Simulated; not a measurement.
# CdPd (P4/mmm): further runs

Runs on CdPd. Level: PBE. Tasks: single point.

Program: an electronic-structure code. These are calculated values, not measurements. Logs are shortened: lines on timing, memory, paths and dates and some standing lists are left out, and cuts for length are marked.

**1. The structure**

Symmetry: P4/mmm, No. 123, tetragonal system. Conventional cell: a = 3.028 Å, b = 3.028 Å, c = 3.631 Å, α = 90.00°, β = 90.00°, γ = 90.00°. Around Cd (site symmetry 4/mmm) lie 8 Pd at 2.81 Å and 4 Cd at 3.03 Å. Pd (site symmetry 4/mmm) has 8 Cd at 2.81 Å and 4 Pd at 3.03 Å as nearest neighbours.

**2. Single point, PBE**

File input.yaml:

```yaml
crystal:
  lattice:
    - [3.0276, 0.0, 0.0]
    - [0.0, 3.0276, 0.0]
    - [0.0, 0.0, 3.631]
  atoms:
    - { symbol: Cd, position: [0.0, 0.0, 0.0] }
    - { symbol: Pd, position: [0.5, 0.5, 0.5] }
kpoints:
  mp_grid: { grid: [9, 9, 7] }
scf:
  occupations: { method: gaussian, width: 0.1 }
hamiltonian:
  xc: pbe
  pseudopotentials: { kind: all_electron, lapw: { basis_error: 0.001 } }
output:
  forces: true
  stress: true
  eigenvalues: true
```

Potentials or basis: all-electron LAPW, scalar-relativistic.

On the command line:

```
$ dft run input.yaml --threads 1 --pin off --max-ram 3072MiB --backend cpu --events-out ev --progress --plain --runs-dir out
```

Log:

```text
Warning: RAYON_NUM_THREADS=1 ignored (pool sized by the plan → 1); use --threads N
LAPW: plane waves up to 8.199 Å⁻¹, error target 1.0e-3 eV per atom; small_component_spin mean_spin; Pd in spheres of 1.401 Å, 28 of its electrons in bands, Dirac shells []; Cd in spheres of 1.406 Å, 20 of its electrons in bands, Dirac shells [] (how accurate: hamiltonian.pseudopotentials.lapw.basis_error, Limitations)
Engine: dft, aarch64-unknown-linux-gnu
Pseudopotentials: kind: all_electron
Pseudopotential: Cd, LAPW, valence charge 20, lapw/all_electron/scalar/gaussian/Cd, Koelling and Harmon's equation, gaussian nucleus
Pseudopotential: Pd, LAPW, valence charge 28, lapw/all_electron/scalar/gaussian/Pd, Koelling and Harmon's equation, gaussian nucleus
Functional definition: PBE
  parameter kappa = 0.804
  parameter beta = 0.06672455060314922
  exchange = pbe_x(kappa = kappa, mu = beta*pi^2/3)
  correlation = pbe_c(beta = beta)
Crystal: 2 atoms, lattice volume = 33.283 Å³
Basis set: ecut = 256.14499562115645 eV, 293 PW (Γ), exchange–correlation at level 2
Bands: 29, of which v1, the nominal top of the filled ones, is band 24 counted from 1 (23 counted from 0)
Symmetry: 16 space group operations
Space group: P4/mmm (ITA 123), of the structure as read, at distance tolerance 3.2e-5 Å
k-points: 60 of 567
Non-local potential: Cd, projectors of the file, none
Non-local potential: Pd, projectors of the file, none
Initial density: superposition of atomic densities (chi_scale 0.1, normalization cell, long waves kept (reshape's long-wave potential 0.00 eV rms))
Initial wavefunctions: plane waves of lowest kinetic energy (no species holds an atomic orbital)
Functional: x = pbe(κ = 0.804, μ = 0.2195149727645171), c = pbe(β = 0.06672455060314922)
iter 1 solved again at ethr=1.74e-3 eV; its pass at ethr=1.00e-1 eV (dr2=8.36e-1 eV) is discarded
SCF iter   1: F=—  HF=-289544.075096 eV  |F-HF|=—  |Δ(HF+E_count)|=         —  Δρ=4.66e-2  dr2=8.38e-1  ethr=1.74e-3  ⟨swp⟩=2.0  Hψ=11410  notcnv=0
preconditioner: auto → Kerker (q_TF=auto, 2.900 Å⁻¹)  [metal: Δε(μ)=0.050 eV  Ē_g=12.827 eV  σ=0.100 eV  W_gap=0.28  n_scr=14 (ndim 8)  ℏωp=30.2 eV  f_vac=0.000  D(μ)=0.77/eV (n_scr^D=2)]
SCF iter   2: F=—  HF=-289543.782784 eV  |F-HF|=—  |Δ(HF+E_count)|=   2.92e-1  Δρ=2.54e-2  dr2=4.13e-1  ethr=1.74e-3  ⟨swp⟩=2.9  Hψ=5071  notcnv=0
iter 3 solved again at ethr=6.14e-5 eV; its pass at ethr=8.61e-4 eV (dr2=2.95e-2 eV) is discarded
SCF iter   3: F=—  HF=-289542.933751 eV  |F-HF|=—  |Δ(HF+E_count)|=   8.49e-1  Δρ=9.97e-3  dr2=2.95e-2  ethr=6.14e-5  ⟨swp⟩=2.0  Hψ=8531  notcnv=0
SCF iter   4: F=—  HF=-289542.927603 eV  |F-HF|=—  |Δ(HF+E_count)|=   6.15e-3  Δρ=5.48e-3  dr2=1.11e-2  ethr=6.14e-5  ⟨swp⟩=2.0  Hψ=4988  notcnv=0
SCF iter   5: F=—  HF=-289542.926475 eV  |F-HF|=—  |Δ(HF+E_count)|=   1.13e-3  Δρ=2.60e-3  dr2=2.91e-3  ethr=2.31e-5  ⟨swp⟩=2.0  Hψ=4974  notcnv=0
SCF iter   6: F=—  HF=-289542.926854 eV  |F-HF|=—  |Δ(HF+E_count)|=   3.79e-4  Δρ=9.78e-4  dr2=4.29e-4  ethr=6.06e-6  ⟨swp⟩=2.0  Hψ=4989  notcnv=0
SCF iter   7: F=—  HF=-289542.926844 eV  |F-HF|=—  |Δ(HF+E_count)|=   9.58e-6  Δρ=2.99e-4  dr2=2.86e-5  ethr=8.94e-7  ⟨swp⟩=2.0  Hψ=4988  notcnv=0
SCF iter   8: F=—  HF=-289542.926841 eV  |F-HF|=—  |Δ(HF+E_count)|=   3.66e-6  Δρ=7.02e-5  dr2=2.21e-6  ethr=5.97e-8  ⟨swp⟩=2.0  Hψ=4988  notcnv=0
SCF iter   9: F=—  HF=-289542.926841 eV  |F-HF|=—  |Δ(HF+E_count)|=   7.79e-8  Δρ=1.81e-5  dr2=1.82e-7  ethr=4.61e-9  ⟨swp⟩=2.0  Hψ=4988  notcnv=0
SCF iter  10: F=-289542.926841 eV  HF=-289542.926841 eV  |F-HF|=1.32e-7  |Δ(HF+E_count)|=   1.46e-8  Δρ=1.10e-5  dr2=8.60e-8  ethr=3.79e-10  ⟨swp⟩=2.0  Hψ=4988  notcnv=0
SCF 1 converged in 10 iterations: F = -289542.926841 eV  dr2 = 8.60e-8
SCF converged after 10 iterations
Free energy (F): -289542.926841 eV
Harris-Foulkes:  -289542.926841 eV  (|F-HF|=1.32e-7)
Internal energy: -289542.924289 eV  (E = F + TS)
E sigma→0 (E₀):  -289542.925565 eV
Entropy (-TS):   -0.002551 eV (-1.276 meV/atom)
Fermi energy:    20.018596 eV
--- Per-component energies (eV) ---
  E_band       = -3464.356028
  E_kinetic    = 302776.557220
  E_xc         = -8134.343032
  E_electrostatic = -584185.138477  (all electrons and nuclei)
  E_smearing   = -0.002551  (= −TS)
  E_closure    = 0.000000  (closes the sum)
  E_atoms      = -289537.658691  (free atoms, spherical and without spin; not in F)
  Σ components = -289542.926841   (vs F -289542.926841, Δ=0.00e0)
  Basis errors (estimates in eV, not in F): energy 2.4e-4 per atom: plane waves 2.2e-4 (1.1e-4 summed), levels above the bands 0.0e0, relativity 5.6e-8, radial functions 2.6e-5, core shells 3.5e-7; eigenvalues (radial functions only) 3.1e-6; not estimated: angular momenta, meshes, grids; target (lapw.basis_error) 1.0e-3; muffin-tin radii Pd 1.401 Å, Cd 1.406 Å
--- Forces (eV/Å), atoms counted from 1 ---
  atom   1  Cd     0.00000000     0.00000000     0.00000000
  atom   2  Pd    -0.00000000    -0.00000000     0.00000000
  max |Σ_I F_I| component: 1.97e-31 eV/Å
--- Stress (GPa, compression-positive) ---
        5.751502       0.000000       0.000000
        0.000000       5.751502       0.000000
        0.000000       0.000000       6.981182
  P = ⅓ Tr σ = 6.1614 GPa (61.614 kbar)
--- Band table (eV; the first three rows and the last of 60) ---
  k-point 0: bands = ["-304.5209", "-304.5188", "-304.5188", "-304.5037", "-304.4872", "-82.6085", "-64.2954", "-43.6605", "-43.6605", "-43.6378", "-30.0696", "-30.0012", "-30.0012", "10.5337", "10.6990", "11.3500", "11.5779", "11.5779", "11.8240", "16.4104", "16.7956", "18.2154", "18.2154", "18.4817", "23.0821", "28.0962", "28.0962", "29.2561", "34.6173"]
  k-point 1: bands = ["-304.5209", "-304.5188", "-304.5188", "-304.5037", "-304.4872", "-82.6085", "-64.2954", "-43.6605", "-43.6605", "-43.6381", "-30.0714", "-30.0012", "-30.0012", "10.5590", "10.7571", "11.5840", "11.5840", "11.6410", "11.8327", "16.3613", "16.7320", "18.0762", "18.0762", "18.4617", "21.7007", "28.6150", "28.6150", "31.0465", "34.3304"]
  k-point 2: bands = ["-304.5209", "-304.5188", "-304.5188", "-304.5037", "-304.4872", "-82.6085", "-64.2953", "-43.6604", "-43.6604", "-43.6389", "-30.0756", "-30.0012", "-30.0012", "10.6172", "10.8908", "11.5984", "11.5984", "11.8525", "12.4925", "16.2498", "16.4093", "17.7853", "17.7853", "18.4168", "19.5700", "30.0291", "30.0291", "33.8972", "33.9210"]
  k-point 59: bands = ["-304.5209", "-304.5188", "-304.5188", "-304.5037", "-304.4872", "-82.6054", "-64.2858", "-43.6866", "-43.6865", "-43.6351", "-30.0692", "-30.0691", "-30.0649", "10.7904", "11.0522", "11.0684", "11.9046", "12.1944", "15.6656", "15.8661", "16.0106", "18.2576", "18.9584", "23.1327", "24.3570", "24.7372", "25.3149", "26.8278", "27.1411"]
```

Wall time 15 s (1 thread of Arm Neoverse V2, shared host); peak memory 0.39 GiB.

What came out:

| Quantity | Value |
| --- | --- |
| Free energy | -289542.9268 eV |
| Pressure | 6.2 GPa |
| Band gap on the k mesh | none (metal or under the smearing width) |

Stress tensor (GPa, compression positive):
```
5.75 0.00 0.00
0.00 5.75 0.00
0.00 0.00 6.98
```

**3. Single point, PBE**

Edit input.yaml of step 2 so:

```diff
@@ -11,3 +11,3 @@
 scf:
-  occupations: { method: gaussian, width: 0.1 }
+  occupations: { method: gaussian, width: 0.02 }
 hamiltonian:
```

Potentials or basis: all-electron LAPW, scalar-relativistic.

On the command line:

```
$ dft run input.yaml --threads 1 --pin off --max-ram 3072MiB --backend cpu --events-out ev --progress --plain --runs-dir out
```

Log:

```text
Warning: RAYON_NUM_THREADS=1 ignored (pool sized by the plan → 1); use --threads N
LAPW: plane waves up to 8.199 Å⁻¹, error target 1.0e-3 eV per atom; small_component_spin mean_spin; Pd in spheres of 1.401 Å, 28 of its electrons in bands, Dirac shells []; Cd in spheres of 1.406 Å, 20 of its electrons in bands, Dirac shells [] (how accurate: hamiltonian.pseudopotentials.lapw.basis_error, Limitations)
[... 3 set-up lines as earlier in the session ...]
[... 50 lines left out ...]
--- Stress (GPa, compression-positive) ---
        5.773382       0.000000       0.000000
        0.000000       5.773382       0.000000
        0.000000       0.000000       6.864992
  P = ⅓ Tr σ = 6.1373 GPa (61.373 kbar)
--- Band table (eV; the first three rows and the last of 60) ---
  k-point 0: bands = ["-304.5217", "-304.5195", "-304.5195", "-304.5043", "-304.4877", "-82.6088", "-64.2962", "-43.6607", "-43.6607", "-43.6381", "-30.0708", "-30.0018", "-30.0018", "10.5335", "10.6988", "11.3500", "11.5776", "11.5776", "11.8238", "16.4101", "16.7949", "18.2146", "18.2146", "18.4813", "23.0820", "28.0961", "28.0961", "29.2558", "34.6172"]
  k-point 1: bands = ["-304.5217", "-304.5195", "-304.5195", "-304.5043", "-304.4877", "-82.6088", "-64.2962", "-43.6607", "-43.6607", "-43.6385", "-30.0726", "-30.0018", "-30.0018", "10.5588", "10.7569", "11.5837", "11.5837", "11.6409", "11.8325", "16.3610", "16.7314", "18.0754", "18.0754", "18.4613", "21.7005", "28.6149", "28.6149", "31.0462", "34.3303"]
  k-point 2: bands = ["-304.5217", "-304.5195", "-304.5195", "-304.5043", "-304.4877", "-82.6087", "-64.2961", "-43.6606", "-43.6606", "-43.6392", "-30.0767", "-30.0018", "-30.0018", "10.6170", "10.8906", "11.5981", "11.5981", "11.8523", "12.4925", "16.2495", "16.4088", "17.7845", "17.7845", "18.4164", "19.5696", "30.0290", "30.0290", "33.8971", "33.9208"]
  k-point 59: bands = ["-304.5217", "-304.5195", "-304.5195", "-304.5043", "-304.4877", "-82.6056", "-64.2867", "-43.6868", "-43.6867", "-43.6355", "-30.0698", "-30.0697", "-30.0660", "10.7903", "11.0520", "11.0682", "11.9044", "12.1942", "15.6653", "15.8656", "16.0100", "18.2567", "18.9580", "23.1325", "24.3569", "24.7370", "25.3146", "26.8276", "27.1409"]
```

Wall time 14 s (1 thread of Arm Neoverse V2, shared host); peak memory 0.4 GiB.

What came out:

- Free energy: -289542.9254 eV
- Pressure: 6.1 GPa
- Band gap on the k mesh: none (metal or under the smearing width)
